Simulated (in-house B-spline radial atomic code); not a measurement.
# Tm³⁰⁺: excited configurations

Wanted: excitation energies of Tm³⁰⁺ as differences of total energies (ΔSCF).

The numbers are computed with in-house B-spline radial atomic code version 1 (Dirac-Hartree-Fock, average of configuration, Fermi nucleus, basis-set limit), except any that are marked as measured or tabulated.

**1. The atom as given**

- element: thulium (Z = 69)
- charge: +30
- electrons: 39
- configuration: [Kr] 4d3
- Hamiltonian: Dirac-Coulomb
- nucleus: Fermi, rms radius 5.226 fm

Outer shells as boxes (Hund's rule):

[Kr] 4d3
```
[Kr] core
4d [↑ ][↑ ][↑ ][  ][  ]
```

The boxes draw the filling by Hund's rule, which heavy ions in jj coupling don't follow; these runs average over all states of the configuration.

Settings of the run:

```ini
Z = 69
electrons = 39.0
configuration = [Kr] 4d3
hamiltonian = dirac
method = hf
spin_polarised = False
nucleus = fermi
rms_radius = 5.2256
mass_number = 169
atomic_mass = 168.934218956
speed_of_light = 137.035999084
```

From the earlier run of the reference: total energy -13115.210225 hartree. Levels, eight at most:

```
orbital  occupation  energy (eV)  <r> (bohr)
  3p3/2           4     -3013.51      0.2211
  3d3/2           4     -2647.76      0.1948
  3d5/2           6     -2601.27      0.1989
  4s1/2           2     -1462.49      0.4569
  4p1/2           2     -1364.77      0.4573
  4p3/2           4     -1303.10      0.4778
  4d3/2         1.2     -1158.80      0.4725
  4d5/2         1.8     -1146.10      0.4785
```

**2. Configuration [Kr] 4d2 8g1**

Changes to the settings of step 1:

```diff
@@ -2,3 +2,3 @@
 electrons = 39.0
-configuration = [Kr] 4d3
+configuration = [Kr] 4d2 8g1
 hamiltonian = dirac
```

Main fields of the result record, rounded:

```text
{
  "status": "converged",
  "scf [iteration, energy, orbital gradient]": [
    [1, -12989.2719604, 6.14],
    [2, -13076.6774465, 1.23],
    [3, -13079.9948731, 0.489],
    [4, -13080.5330276, 0.195],
    [5, -13080.631219, 0.0414],
    [6, -13080.6355133, 0.000432],
    [7, -13080.6355138, 1.96e-05],
    [8, -13080.6355138, 3.48e-07]
  ],
  "energy [hartree]": {"total": -13080.6355138, "kinetic": 14533.9022588, "nuclear": -30695.0876085, "coulomb": 3315.88406355, "exact_exchange": -235.334227643},
  "breit [hartree]": {"gaunt": 14.88744, "retardation": -1.559631, "frequency_dependence": -0.2350722},
  "qed [hartree]": {"self_energy": 10.75508, "uehling": -1.870943, "wichmann_kroll": 0.06669048},
  "recoil [hartree]": 0.02756244,
  "total_with_corrections [hartree]": -13058.5643967,
  "orbitals [hartree, bohr; first row names the columns]": [
    ["name", "occ", "eps", "<r>"],
    ["1s1/2", 2.0, -2238.8378, 0.02001],
    ["2s1/2", 2.0, -418.28899, 0.084196],
    ["2p1/2", 2.0, -399.87825, 0.070125],
    ["2p3/2", 4.0, -363.76325, 0.077455],
    ["3s1/2", 2.0, -128.35497, 0.21787],
    ["3p1/2", 2.0, -120.34141, 0.20778],
    ["3p3/2", 4.0, -112.41805, 0.22077],
    ["3d3/2", 4.0, -99.009064, 0.19455],
    ["3d5/2", 6.0, -97.294455, 0.1986],
    ["4s1/2", 2.0, -55.018232, 0.45463],
    ["4p1/2", 2.0, -51.404138, 0.45474],
    ["4p3/2", 4.0, -49.106978, 0.47495],
    ["4d3/2", 0.8, -43.878374, 0.46855],
    ["4d5/2", 1.2, -43.403564, 0.47451],
    ["8g7/2", 0.44444, -7.6970325, 2.6902],
    ["8g9/2", 0.55556, -7.6933308, 2.6919]
  ],
  "sum_r [bohr^k]": {"-1": 444.8751, "1": 11.71658, "2": 11.60829},
  "energy_minus_base [hartree]": 34.5747116,
  "energy_minus_base_with_corrections [hartree]": 34.5582136
}
```

Run time: 0.98 s. Hardware: 1 thread, shared host.

energy_minus_base is the energy less that of the reference run.

**3. [Kr] 4d2 5d1**

Changes to the settings of step 2:

```diff
@@ -2,3 +2,3 @@
 electrons = 39.0
-configuration = [Kr] 4d2 8g1
+configuration = [Kr] 4d2 5d1
 hamiltonian = dirac
```

Main fields:

```text
{
  "status": "converged",
  "scf [iteration, energy, orbital gradient]": [
    [1, -13007.1606261, 6.12],
    [2, -13093.3956889, 1.22],
    [3, -13096.6613418, 0.483],
    [4, -13097.1901381, 0.193],
    [5, -13097.2867758, 0.0407],
    [6, -13097.2909588, 0.000402],
    [7, -13097.2909592, 1.64e-05],
    [8, -13097.2909592, 2.84e-07]
  ],
  "energy [hartree]": {"total": -13097.2909592, "kinetic": 14550.618716, "nuclear": -30760.6743791, "coulomb": 3348.36596478, "exact_exchange": -235.601260943},
  "breit [hartree]": {"gaunt": 14.89747, "retardation": -1.561657, "frequency_dependence": -0.2350056},
  "qed [hartree]": {"self_energy": 10.7544, "uehling": -1.870829, "wichmann_kroll": 0.06668639},
  "recoil [hartree]": 0.02756869,
  "total_with_corrections [hartree]": -13075.2123345,
  "orbitals [hartree, bohr; first row names the columns]": [
    ["name", "occ", "eps", "<r>"],
    ["1s1/2", 2.0, -2237.88, 0.02001],
    ["2s1/2", 2.0, -417.3491, 0.084201],
    ["2p1/2", 2.0, -398.93248, 0.07013],
    ["2p3/2", 4.0, -362.82108, 0.077461],
    ["3s1/2", 2.0, -127.50208, 0.21795],
    ["3p1/2", 2.0, -119.48259, 0.20788],
    ["3p3/2", 4.0, -111.56719, 0.22088],
    ["3d3/2", 4.0, -98.143708, 0.19466],
    ["3d5/2", 6.0, -96.431568, 0.19871],
    ["4s1/2", 2.0, -54.281802, 0.45523],
    ["4p1/2", 2.0, -50.668913, 0.45542],
    ["4p3/2", 4.0, -48.379607, 0.47576],
    ["4d3/2", 0.8, -43.15498, 0.46755],
    ["4d5/2", 1.2, -42.682541, 0.47348],
    ["5d3/2", 0.4, -24.466683, 0.8716],
    ["5d5/2", 0.6, -24.278215, 0.87906]
  ],
  "sum_r [bohr^k]": {"-1": 445.8257, "1": 9.907251, "2": 4.272932},
  "energy_minus_base [hartree]": 17.9192662,
  "energy_minus_base_with_corrections [hartree]": 17.9102759
}
```

Wall time 0.65 s (1 thread, shared host).

**4. [Ar] 3d9 4s2 4p6 4d3 7d1**

Changes to the settings of step 3:

```diff
@@ -2,3 +2,3 @@
 electrons = 39.0
-configuration = [Kr] 4d2 5d1
+configuration = [Ar] 3d9 4s2 4p6 4d3 7d1
 hamiltonian = dirac
```

Main fields:

```text
{
  "status": "converged",
  "scf [iteration, energy, orbital gradient]": [
    [1, -12938.3308522, 6.26],
    [2, -13027.3631611, 1.06],
    [3, -13030.2041146, 0.421],
    [4, -13030.6796142, 0.171],
    [5, -13030.7712984, 0.0335],
    [6, -13030.7746154, 0.000423],
    [7, -13030.7746158, 1.59e-05],
    [8, -13030.7746158, 1.94e-07]
  ],
  "energy [hartree]": {"total": -13030.7746158, "kinetic": 14485.2132161, "nuclear": -30548.8635197, "coulomb": 3262.50367883, "exact_exchange": -229.627991017},
  "breit [hartree]": {"gaunt": 14.82328, "retardation": -1.553708, "frequency_dependence": -0.2354218},
  "qed [hartree]": {"self_energy": 10.76074, "uehling": -1.871784, "wichmann_kroll": 0.06672049},
  "recoil [hartree]": 0.0275618,
  "total_with_corrections [hartree]": -13008.7572272,
  "orbitals [hartree, bohr; first row names the columns]": [
    ["name", "occ", "eps", "<r>"],
    ["1s1/2", 2.0, -2241.0124, 0.02001],
    ["2s1/2", 2.0, -420.40986, 0.084159],
    ["2p1/2", 2.0, -402.02252, 0.070091],
    ["2p3/2", 4.0, -365.8879, 0.077408],
    ["3s1/2", 2.0, -129.58323, 0.21705],
    ["3p1/2", 2.0, -121.59438, 0.20689],
    ["3p3/2", 4.0, -113.59299, 0.21976],
    ["3d3/2", 3.6, -100.52845, 0.19316],
    ["3d5/2", 5.4, -98.791466, 0.19715],
    ["4s1/2", 2.0, -55.377981, 0.45173],
    ["4p1/2", 2.0, -51.790588, 0.4514],
    ["4p3/2", 4.0, -49.45165, 0.47148],
    ["4d3/2", 1.2, -44.183213, 0.46428],
    ["4d5/2", 1.8, -43.696735, 0.47023],
    ["7d3/2", 0.4, -11.572603, 1.9219],
    ["7d5/2", 0.6, -11.512371, 1.9324]
  ],
  "sum_r [bohr^k]": {"-1": 442.7559, "1": 11.1689, "2": 7.732726},
  "energy_minus_base [hartree]": 84.4356096,
  "energy_minus_base_with_corrections [hartree]": 84.3653832
}
```

Wall time 0.74 s (1 thread, shared host).

**5. Configuration [Ar] 3d9 4s2 4p6 4d3 8p1**

Changes to the settings of step 4:

```diff
@@ -2,3 +2,3 @@
 electrons = 39.0
-configuration = [Ar] 3d9 4s2 4p6 4d3 7d1
+configuration = [Ar] 3d9 4s2 4p6 4d3 8p1
 hamiltonian = dirac
```

Main fields:

```text
{
  "status": "converged",
  "scf [iteration, energy, orbital gradient]": [
    [1, -12935.7851993, 6.27],
    [2, -13024.6157304, 1.1],
    [3, -13027.8139397, 0.433],
    [4, -13028.3368687, 0.174],
    [5, -13028.4340256, 0.0357],
    [6, -13028.4379923, 0.000413],
    [7, -13028.4379929, 1.54e-05],
    [8, -13028.4379929, 1.9e-07]
  ],
  "energy [hartree]": {"total": -13028.4379929, "kinetic": 14483.0750803, "nuclear": -30538.6630564, "coulomb": 3256.76051033, "exact_exchange": -229.610527059},
  "breit [hartree]": {"gaunt": 14.82465, "retardation": -1.553836, "frequency_dependence": -0.2355599},
  "qed [hartree]": {"self_energy": 10.76113, "uehling": -1.871812, "wichmann_kroll": 0.06672165},
  "recoil [hartree]": 0.0275608,
  "total_with_corrections [hartree]": -13006.4191428,
  "orbitals [hartree, bohr; first row names the columns]": [
    ["name", "occ", "eps", "<r>"],
    ["1s1/2", 2.0, -2241.1661, 0.02001],
    ["2s1/2", 2.0, -420.5727, 0.084159],
    ["2p1/2", 2.0, -402.18513, 0.070091],
    ["2p3/2", 4.0, -366.05077, 0.077407],
    ["3s1/2", 2.0, -129.73607, 0.21704],
    ["3p1/2", 2.0, -121.74859, 0.20687],
    ["3p3/2", 4.0, -113.74604, 0.21974],
    ["3d3/2", 3.6, -100.68262, 0.19315],
    ["3d5/2", 5.4, -98.945298, 0.19713],
    ["4s1/2", 2.0, -55.515759, 0.45164],
    ["4p1/2", 2.0, -51.928627, 0.45129],
    ["4p3/2", 4.0, -49.588519, 0.47135],
    ["4d3/2", 1.2, -44.318445, 0.46422],
    ["4d5/2", 1.8, -43.831643, 0.47017],
    ["8p1/2", 0.33333, -9.314091, 2.4722],
    ["8p3/2", 0.66667, -9.1423553, 2.5191]
  ],
  "sum_r [bohr^k]": {"-1": 442.6081, "1": 11.74288, "2": 10.55078},
  "energy_minus_base [hartree]": 86.7722325,
  "energy_minus_base_with_corrections [hartree]": 86.7034676
}
```

Wall time 0.79 s (1 thread, shared host).

**6. [Ar] 3d9 4s2 4p6 4d3 5p1**

Changes to the settings of step 5:

```diff
@@ -2,3 +2,3 @@
 electrons = 39.0
-configuration = [Ar] 3d9 4s2 4p6 4d3 8p1
+configuration = [Ar] 3d9 4s2 4p6 4d3 5p1
 hamiltonian = dirac
```

Main fields:

```text
{
  "status": "converged",
  "scf [iteration, energy, orbital gradient]": [
    [1, -12954.7333317, 6.26],
    [2, -13042.4048727, 1.1],
    [3, -13045.8800708, 0.43],
    [4, -13046.4361033, 0.171],
    [5, -13046.5360732, 0.0364],
    [6, -13046.5405787, 0.000399],
    [7, -13046.5405793, 1.41e-05],
    [8, -13046.5405793, 1.69e-07]
  ],
  "energy [hartree]": {"total": -13046.5405793, "kinetic": 14502.0797425, "nuclear": -30608.1768384, "coulomb": 3289.52427918, "exact_exchange": -229.967762559},
  "breit [hartree]": {"gaunt": 14.84354, "retardation": -1.55709, "frequency_dependence": -0.2360274},
  "qed [hartree]": {"self_energy": 10.76173, "uehling": -1.871768, "wichmann_kroll": 0.06672069},
  "recoil [hartree]": 0.02758231,
  "total_with_corrections [hartree]": -13024.5058885,
  "orbitals [hartree, bohr; first row names the columns]": [
    ["name", "occ", "eps", "<r>"],
    ["1s1/2", 2.0, -2240.1726, 0.02001],
    ["2s1/2", 2.0, -419.64062, 0.084164],
    ["2p1/2", 2.0, -401.24461, 0.070095],
    ["2p3/2", 4.0, -365.11583, 0.077412],
    ["3s1/2", 2.0, -128.87585, 0.2171],
    ["3p1/2", 2.0, -120.88683, 0.20692],
    ["3p3/2", 4.0, -112.88978, 0.2198],
    ["3d3/2", 3.6, -99.809711, 0.19323],
    ["3d5/2", 5.4, -98.074172, 0.19722],
    ["4s1/2", 2.0, -54.762767, 0.45219],
    ["4p1/2", 2.0, -51.179842, 0.45193],
    ["4p3/2", 4.0, -48.847839, 0.47215],
    ["4d3/2", 1.2, -43.56487, 0.46533],
    ["4d5/2", 1.8, -43.080441, 0.4713],
    ["5p1/2", 0.33333, -27.901301, 0.81587],
    ["5p3/2", 0.66667, -27.008308, 0.84396]
  ],
  "sum_r [bohr^k]": {"-1": 443.6156, "1": 10.08426, "2": 4.352231},
  "energy_minus_base [hartree]": 68.6696461,
  "energy_minus_base_with_corrections [hartree]": 68.6167218
}
```

It took 0.67 s on 1 thread, shared host.

**7. Energies above the reference**

| net move | configuration | energy above the reference (eV) | with Breit, QED, recoil (eV) | largest <r> (bohr) |
| --- | --- | --- | --- | --- |
| 4d → 5d | [Kr] 4d2 5d1 | 487.61 | 487.36 | 0.879 |
| 4d → 8g | [Kr] 4d2 8g1 | 940.83 | 940.38 | 2.69 |
| 3d → 5p | [Ar] 3d9 4s2 4p6 4d3 5p1 | 1868.60 | 1867.16 | 0.844 |
| 3d → 7d | [Ar] 3d9 4s2 4p6 4d3 7d1 | 2297.61 | 2295.70 | 1.93 |
| 3d → 8p | [Ar] 3d9 4s2 4p6 4d3 8p1 | 2361.19 | 2359.32 | 2.52 |

Quantum defects of the promoted electron, δ = n − ζ/√(−2ε) with ζ = 31 and ε its orbital energy in hartree:

| promotion | δ |
| --- | --- |
| 4d → 5d | 0.558 |
| 4d → 8g | 0.098 |
| 3d → 5p | 0.805 |
| 3d → 7d | 0.546 |
| 3d → 8p | 0.773 |

**Reading.** The lowest of them is 4d → 5d at 487.61 eV and the highest 3d → 8p at 2361.19 eV. 3 of them lie more than 2 % above the ionisation threshold that Koopmans' theorem gives (1146.10 eV), where such states can decay by emitting an electron. Two partly filled shells share a symmetry and can mix in the average, which may lower the energy, for: 4d → 5d; 3d → 5p; 3d → 7d; 3d → 8p. These are averages over configurations, without correlation, not spectroscopic levels.
